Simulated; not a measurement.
# Li: biaxial against axial strain, part 2 of 2

The task, for Li: strain the cell in the xy plane and along z independently.

DFT PBEsol, scalar-relativistic, plane waves, PAW.

## (11) Variant: ecutwfc 33.1 Ry, mp_grid.grid [12, 12, 12]

The input, input.yaml:

```yaml
crystal:
  lattice:
    - [0.0, 2.13594, 2.26806]
    - [2.13594, 0.0, 2.26806]
    - [2.13594, 2.13594, 0.0]
  atoms:
    - { symbol: Li, position: [0.0, 0.0, 0.0] }
basis:
  ecutwfc: "33.1 Ry"
kpoints:
  mp_grid: { grid: [12, 12, 12] }
hamiltonian:
  xc: pbesol
scf:
  occupations: { method: gaussian, width: 0.15 }
output:
  forces: true
  eigenvalues: true
  stress: true
```

The run is started by

```sh
> dft run input.yaml --threads 1 --pin off --max-ram 1228MiB --backend cpu --events-out ev --progress --plain --runs-dir out
```

Output, cut to the lines that bear on the results:

```text
Warning: RAYON_NUM_THREADS=1 ignored (pool sized by the plan → 1); use --threads N
[...]
Pseudopotentials: kind: paw
Pseudopotential: Li, paw, valence charge 3, recommended cutoff 420 eV (normal), Li.paw
Functional definition: PBEsol
[...]
Crystal: 1 atoms, lattice volume = 20.695 Å³
Basis set: ecut = 450.3484423711014 eV, 459 PW (Γ), exchange–correlation on 48×48×48 points (8 copies of the dense FFT grid, shifted against one another)
Bands: 6, of which v1, the nominal top of the filled ones, is band 2 counted from 1 (1 counted from 0)
Symmetry: 16 space group operations
Space group: I4/mmm (ITA 139), of the structure as read, at distance tolerance 2.7e-5 Å
k-points: 163 of 1728
[...]
SCF iter   1: F=—  HF=-203.002858 eV  |F-HF|=—  |Δ(HF+E_count)|=         —  Δρ=1.42e-3  dr2=1.31e-4  ethr=1.77e-3  ⟨swp⟩=4.2  Hψ=7489  notcnv=0
[...]
SCF iter   6: F=-203.002287 eV  HF=-203.002287 eV  |F-HF|=2.84e-14  |Δ(HF+E_count)|=  1.14e-13  Δρ=1.39e-9  dr2=1.97e-16  ethr=1.00e-12  ⟨swp⟩=1.7  Hψ=2923  notcnv=0
[...]
SCF converged after 6 iterations
Free energy (F): -203.002287 eV
[...]
E sigma→0 (E₀):  -202.999355 eV
Entropy (-TS):   -0.005862 eV (-5.862 meV/atom)
Fermi energy:    0.914953 eV
[...]
--- Forces (eV/Å), atoms counted from 1 ---
  atom   1  Li     0.00000000     0.00000000    -0.00000000
[...]
--- Stress (GPa, compression-positive) ---
       -0.236831       0.000000       0.000000
        0.000000      -0.236831       0.000000
        0.000000       0.000000      -0.497298
  P = ⅓ Tr σ = -0.3237 GPa (-3.237 kbar)
--- Band table (eV; the first three rows and the last of 163) ---
  k-point 0: bands = ["-45.0185", "-2.5812", "15.1580", "15.1580", "15.1872", "18.8141"]
[...]
```

Wall time 1.7 s (1 thread of an x86-64 CPU, shared host); peak memory 0.33 GiB.

```tsv
run	ending	energy change	pressure (GPa)	gap (eV)	force (eV/Å)	cycles	time
step 10	converged	0	-0.3	0.00	0.00	6	3.9 s
variant	converged	-0.7 meV/atom	-0.3	0.00	0.00	6	1.7 s
```

Changing the cutoff and k-point mesh moves the energy by -0.7 meV/atom. More than one kind of setting changed, and this run alone doesn't tell their shares apart. Cost: 1.7 s against 3.9 s.

## (12) Point p = 0.000, q = -0.030

The input, input.yaml:

```yaml
crystal:
  lattice:
    - [0.0, 2.202, 2.13594]
    - [2.202, 0.0, 2.13594]
    - [2.202, 2.202, 0.0]
  atoms:
    - { symbol: Li, position: [0.0, 0.0, 0.0] }
basis:
  ecutwfc: 420
kpoints:
  mp_grid: { grid: [18, 18, 18] }
hamiltonian:
  xc: pbesol
scf:
  occupations: { method: gaussian, width: 0.15 }
output:
  forces: true
  stress: true
  eigenvalues: true
```

The run is started by

```sh
> dft run input.yaml --threads 1 --pin off --max-ram 1228MiB --backend cpu --events-out ev --progress --plain --runs-dir out
```

Output, cut to the lines that bear on the results:

```text
[...]
SCF converged after 6 iterations
Free energy (F): -203.002291 eV
[...]
E sigma→0 (E₀):  -202.999865 eV
Entropy (-TS):   -0.004852 eV (-4.852 meV/atom)
Fermi energy:    0.957782 eV
[...]
--- Forces (eV/Å), atoms counted from 1 ---
  atom   1  Li     0.00000000     0.00000000     0.00000000
[...]
--- Stress (GPa, compression-positive) ---
       -0.396376       0.000000       0.000000
        0.000000      -0.396376       0.000000
        0.000000       0.000000      -0.230283
  P = ⅓ Tr σ = -0.3410 GPa (-3.410 kbar)
--- Band table (eV; the first three rows and the last of 480) ---
  k-point 0: bands = ["-45.0211", "-2.5829", "15.1238", "15.1669", "15.1669", "18.8816"]
[...]
```

Wall time 4.2 s (1 thread of an x86-64 CPU, shared host); peak memory 0.4 GiB.

## (13) Changing settings: mp_grid.shift [0.5, 0.5, 0.5]

input.yaml: that of step 12 with these lines changed.

```diff
@@ -10,3 +10,3 @@
 kpoints:
-  mp_grid: { grid: [18, 18, 18] }
+  mp_grid: { grid: [18, 18, 18], shift: [0.5, 0.5, 0.5] }
 hamiltonian:
@@ -17,3 +17,3 @@
   forces: true
+  eigenvalues: true
   stress: true
-  eigenvalues: true
```

The run is started by

```sh
> dft run input.yaml --threads 1 --pin off --max-ram 1228MiB --backend cpu --events-out ev --progress --plain --runs-dir out
```

Output, cut to the lines that bear on the results:

```text
Warning: crystal.symmetry: narrowed to the stabiliser of the k-point mesh — unitary ops 16 → 4; excluded 12 operations that carry a point of the 18×18×18 mesh (shift [0.5, 0.5, 0.5]) off the mesh (the run samples exactly the mesh kpoints.mp_grid names, as under crystal.symmetry.detect: [...]
Warning: RAYON_NUM_THREADS=1 ignored (pool sized by the plan → 1); use --threads N
[...]
[... 3 set-up lines as earlier in the session ...]
[...]
Crystal: 1 atoms, lattice volume = 20.714 Å³
Basis set: ecut = 420 eV, 403 PW (Γ), exchange–correlation on 48×48×48 points (8 copies of the dense FFT grid, shifted against one another)
Bands: 6, of which v1, the nominal top of the filled ones, is band 2 counted from 1 (1 counted from 0)
[... 1 set-up line as earlier in the session ...]
k-points: 1539 of 5832
[...]
SCF iter   1: F=—  HF=-203.002124 eV  |F-HF|=—  |Δ(HF+E_count)|=         —  Δρ=1.43e-3  dr2=1.34e-4  ethr=1.77e-3  ⟨swp⟩=4.3  Hψ=70612  notcnv=0
[...]
SCF iter   6: F=-203.001561 eV  HF=-203.001561 eV  |F-HF|=0.00e0  |Δ(HF+E_count)|=  4.26e-13  Δρ=1.16e-9  dr2=1.50e-16  ethr=1.00e-12  ⟨swp⟩=1.6  Hψ=27385  notcnv=0
[...]
SCF converged after 6 iterations
Free energy (F): -203.001561 eV
[...]
E sigma→0 (E₀):  -202.998747 eV
Entropy (-TS):   -0.005628 eV (-5.628 meV/atom)
Fermi energy:    0.948527 eV
[...]
--- Forces (eV/Å), atoms counted from 1 ---
  atom   1  Li     0.00000000     0.00000000     0.00000000
[...]
--- Stress (GPa, compression-positive) ---
       -0.350559       0.064178       0.027747
        0.064178      -0.350559       0.027747
        0.027747       0.027747      -0.288347
  P = ⅓ Tr σ = -0.3298 GPa (-3.298 kbar)
--- Band table (eV; the first three rows and the last of 1539) ---
  k-point 0: bands = ["-45.0208", "-2.5692", "14.9836", "15.1117", "15.1277", "18.6255"]
[...]
```

It took 13 s on 1 thread of an x86-64 CPU, shared host; peak memory 0.58 GiB.

```tsv
run	ending	energy change	pressure (GPa)	gap (eV)	force (eV/Å)	cycles	time
step 12	converged	0	-0.3	0.00	0.00	6	4.2 s
variant	converged	+0.7 meV/atom	-0.3	0.00	0.00	6	13 s
```

Changing the k-point mesh moves the energy by +0.7 meV/atom. The energy is not variational in the mesh, so the sign tells nothing. Cost: 13 s against 4.2 s.

## (14) Point p = 0.000, q = 0.030

input.yaml: that of step 12 with these lines changed.

```diff
@@ -2,4 +2,4 @@
   lattice:
-    - [0.0, 2.202, 2.13594]
-    - [2.202, 0.0, 2.13594]
+    - [0.0, 2.202, 2.26806]
+    - [2.202, 0.0, 2.26806]
     - [2.202, 2.202, 0.0]
```

The run is started by

```sh
> dft run input.yaml --threads 1 --pin off --max-ram 1228MiB --backend cpu --events-out ev --progress --plain --runs-dir out
```

Output, cut to the lines that bear on the results:

```text
[...]
SCF converged after 6 iterations
Free energy (F): -202.996750 eV
[...]
E sigma→0 (E₀):  -202.994306 eV
Entropy (-TS):   -0.004887 eV (-4.887 meV/atom)
Fermi energy:    0.776827 eV
[...]
--- Forces (eV/Å), atoms counted from 1 ---
  atom   1  Li     0.00000000     0.00000000     0.00000000
[...]
--- Stress (GPa, compression-positive) ---
       -0.968819       0.000000       0.000000
        0.000000      -0.968819       0.000000
        0.000000       0.000000      -1.117547
  P = ⅓ Tr σ = -1.0184 GPa (-10.184 kbar)
--- Band table (eV; the first three rows and the last of 480) ---
  k-point 0: bands = ["-45.3077", "-2.6852", "14.3735", "14.3735", "14.3981", "17.9908"]
[...]
```

Run time: 4.2 s. Hardware: 1 thread of an x86-64 CPU, shared host; peak memory 0.41 GiB.

## (15) Changing settings: mp_grid.grid [14, 14, 14]

input.yaml: that of step 14 with these lines changed.

```diff
@@ -10,3 +10,3 @@
 kpoints:
-  mp_grid: { grid: [18, 18, 18] }
+  mp_grid: { grid: [14, 14, 14] }
 hamiltonian:
@@ -17,3 +17,3 @@
   forces: true
+  eigenvalues: true
   stress: true
-  eigenvalues: true
```

The run is started by

```sh
> dft run input.yaml --threads 1 --pin off --max-ram 1228MiB --backend cpu --events-out ev --progress --plain --runs-dir out
```

Output, cut to the lines that bear on the results:

```text
Warning: RAYON_NUM_THREADS=1 ignored (pool sized by the plan → 1); use --threads N
[...]
[... 3 set-up lines as earlier in the session ...]
[...]
Crystal: 1 atoms, lattice volume = 21.995 Å³
Basis set: ecut = 420 eV, 427 PW (Γ), exchange–correlation on 48×48×48 points (8 copies of the dense FFT grid, shifted against one another)
Bands: 6, of which v1, the nominal top of the filled ones, is band 2 counted from 1 (1 counted from 0)
[... 1 set-up line as earlier in the session ...]
Space group: I4/mmm (ITA 139), of the structure as read, at distance tolerance 2.8e-5 Å
k-points: 244 of 2744
[...]
SCF iter   1: F=—  HF=-202.998459 eV  |F-HF|=—  |Δ(HF+E_count)|=         —  Δρ=1.36e-3  dr2=1.30e-4  ethr=1.77e-3  ⟨swp⟩=4.3  Hψ=11214  notcnv=0
[...]
SCF iter   6: F=-202.997901 eV  HF=-202.997901 eV  |F-HF|=5.68e-14  |Δ(HF+E_count)|=  1.14e-13  Δρ=1.89e-9  dr2=3.36e-16  ethr=1.00e-12  ⟨swp⟩=1.6  Hψ=4345  notcnv=0
[...]
SCF converged after 6 iterations
Free energy (F): -202.997901 eV
[...]
E sigma→0 (E₀):  -202.995498 eV
Entropy (-TS):   -0.004805 eV (-4.805 meV/atom)
Fermi energy:    0.745095 eV
[...]
--- Forces (eV/Å), atoms counted from 1 ---
  atom   1  Li     0.00000000     0.00000000     0.00000000
[...]
--- Stress (GPa, compression-positive) ---
       -0.965021       0.000000       0.000000
        0.000000      -0.965021       0.000000
        0.000000       0.000000      -1.128554
  P = ⅓ Tr σ = -1.0195 GPa (-10.195 kbar)
--- Band table (eV; the first three rows and the last of 244) ---
  k-point 0: bands = ["-45.3077", "-2.6853", "14.3734", "14.3734", "14.3981", "17.9908"]
[...]
```

Run time: 2.2 s. Hardware: 1 thread of an x86-64 CPU, shared host; peak memory 0.34 GiB.

```tsv
run	ending	energy change	pressure (GPa)	gap (eV)	force (eV/Å)	cycles	time
step 14	converged	0	-1.0	0.00	0.00	6	4.2 s
variant	converged	-1.2 meV/atom	-1.0	0.00	0.00	6	2.2 s
```

Changing the k-point mesh moves the energy by -1.2 meV/atom. Sampling errors of the energy have no fixed sign. Cost: 2.2 s against 4.2 s.

## (16) p = 0.030, q = -0.030

input.yaml: that of step 14 with these lines changed.

```diff
@@ -2,5 +2,5 @@
   lattice:
-    - [0.0, 2.202, 2.26806]
-    - [2.202, 0.0, 2.26806]
-    - [2.202, 2.202, 0.0]
+    - [0.0, 2.26806, 2.13594]
+    - [2.26806, 0.0, 2.13594]
+    - [2.26806, 2.26806, 0.0]
   atoms:
```

The run is started by

```sh
> dft run input.yaml --threads 1 --pin off --max-ram 1228MiB --backend cpu --events-out ev --progress --plain --runs-dir out
```

Output, cut to the lines that bear on the results:

```text
[...]
SCF converged after 6 iterations
Free energy (F): -202.996409 eV
[...]
E sigma→0 (E₀):  -202.993757 eV
Entropy (-TS):   -0.005305 eV (-5.305 meV/atom)
Fermi energy:    0.777087 eV
[...]
--- Forces (eV/Å), atoms counted from 1 ---
  atom   1  Li     0.00000000     0.00000000     0.00000000
[...]
--- Stress (GPa, compression-positive) ---
       -1.061182       0.000000       0.000000
        0.000000      -1.061182       0.000000
        0.000000      -0.000000      -0.891523
  P = ⅓ Tr σ = -1.0046 GPa (-10.046 kbar)
--- Band table (eV; the first three rows and the last of 480) ---
  k-point 0: bands = ["-45.3038", "-2.6837", "14.3426", "14.4309", "14.4309", "18.0359"]
[...]
```

It took 3.5 s on 1 thread of an x86-64 CPU, shared host; peak memory 0.4 GiB.

## (17) At p = 0.030, q = 0.000

input.yaml: that of step 16 with these lines changed.

```diff
@@ -2,4 +2,4 @@
   lattice:
-    - [0.0, 2.26806, 2.13594]
-    - [2.26806, 0.0, 2.13594]
+    - [0.0, 2.26806, 2.202]
+    - [2.26806, 0.0, 2.202]
     - [2.26806, 2.26806, 0.0]
```

The run is started by

```sh
> dft run input.yaml --threads 1 --pin off --max-ram 1228MiB --backend cpu --events-out ev --progress --plain --runs-dir out
```

Output, cut to the lines that bear on the results:

```text
Warning: RAYON_NUM_THREADS=1 ignored (pool sized by the plan → 1); use --threads N
[...]
[... 3 set-up lines as earlier in the session ...]
[...]
Crystal: 1 atoms, lattice volume = 22.655 Å³
Basis set: ecut = 420 eV, 443 PW (Γ), exchange–correlation on 48×48×48 points (8 copies of the dense FFT grid, shifted against one another)
Bands: 6, of which v1, the nominal top of the filled ones, is band 2 counted from 1 (1 counted from 0)
[... 2 set-up lines as earlier in the session ...]
k-points: 480 of 5832
[...]
SCF iter   1: F=—  HF=-202.992516 eV  |F-HF|=—  |Δ(HF+E_count)|=         —  Δρ=1.34e-3  dr2=1.30e-4  ethr=1.77e-3  ⟨swp⟩=4.2  Hψ=22012  notcnv=0
[...]
SCF iter   6: F=-202.991959 eV  HF=-202.991959 eV  |F-HF|=0.00e0  |Δ(HF+E_count)|=  1.71e-13  Δρ=2.58e-9  dr2=5.25e-16  ethr=1.00e-12  ⟨swp⟩=1.6  Hψ=8581  notcnv=0
[...]
SCF converged after 6 iterations
Free energy (F): -202.991959 eV
[...]
E sigma→0 (E₀):  -202.989413 eV
Entropy (-TS):   -0.005092 eV (-5.092 meV/atom)
Fermi energy:    0.691279 eV
[...]
--- Forces (eV/Å), atoms counted from 1 ---
  atom   1  Li     0.00000000    -0.00000000    -0.00000000
[...]
--- Stress (GPa, compression-positive) ---
       -1.344441      -0.000000       0.000000
       -0.000000      -1.344441       0.000000
        0.000000       0.000000      -1.216045
  P = ⅓ Tr σ = -1.3016 GPa (-13.016 kbar)
--- Band table (eV; the first three rows and the last of 480) ---
  k-point 0: bands = ["-45.4462", "-2.7315", "13.9894", "14.0276", "14.0276", "17.6177"]
[...]
```

Run time: 5.1 s. Hardware: 1 thread of an x86-64 CPU, shared host; peak memory 0.41 GiB.

## (18) Results of the scan

Energy above the undisturbed cell in meV/atom; points alike by symmetry are filled in, and a dash was not computed:

| p \ q | -0.030 | -0.015 | 0.000 | 0.015 | 0.030 |
| --- | --- | --- | --- | --- | --- |
| -0.030 | -1.7 | – | -2.4 | – | -1.2 |
| -0.015 | – | – | – | – | – |
| 0.000 | -1.9 | – | 0.0 | – | 3.7 |
| 0.015 | – | – | – | – | – |
| 0.030 | 4.0 | – | 8.5 | – | – |

Pressure in GPa:

| p \ q | -0.030 | -0.015 | 0.000 | 0.015 | 0.030 |
| --- | --- | --- | --- | --- | --- |
| -0.030 | 0.5 | – | 0.1 | – | -0.3 |
| -0.015 | – | – | – | – | – |
| 0.000 | -0.3 | – | -0.7 | – | -1.0 |
| 0.015 | – | – | – | – | – |
| 0.030 | -1.0 | – | -1.3 | – | – |

## (19) Summary of results

The summary covers parts 1 to 2.

```
                                                                                                   quantity                                        value
                                                                                              highest point      8.5 meV/atom at (p, q) = (0.030, 0.000)
                                                                          lowest point away from the origin             -2.4 meV/atom at (-0.030, 0.000)
                                                   step 3, run with mp_grid.grid [1, 1, 1] (against step 2)  converged, 6 SCF cycles; not a sound result
step 7, run with basis.precision f64, mp_grid.grid [22, 22, 22], eigensolver.kind davidson (against step 6)                                +1.0 meV/atom
              step 9, run with mp_grid.shift [0.5, 0.5, 0.5], scf.algorithm density_mixing (against step 8)                                +0.9 meV/atom
                             step 11, run with ecutwfc 33.1 Ry, mp_grid.grid [12, 12, 12] (against step 10)                                -0.7 meV/atom
                                          step 13, run with mp_grid.shift [0.5, 0.5, 0.5] (against step 12)                                +0.7 meV/atom
                                              step 15, run with mp_grid.grid [14, 14, 14] (against step 14)                                -1.2 meV/atom
```

In words: Of the points run, the lowest is (-0.030, 0.000), 2.4 meV/atom below the undisturbed cell, which was taken as given and not relaxed at this level.

Hardware used for the timed runs behind this: one thread of Arm Neoverse V1 (where recorded). Some machines were shared with other jobs. The program was a development build.
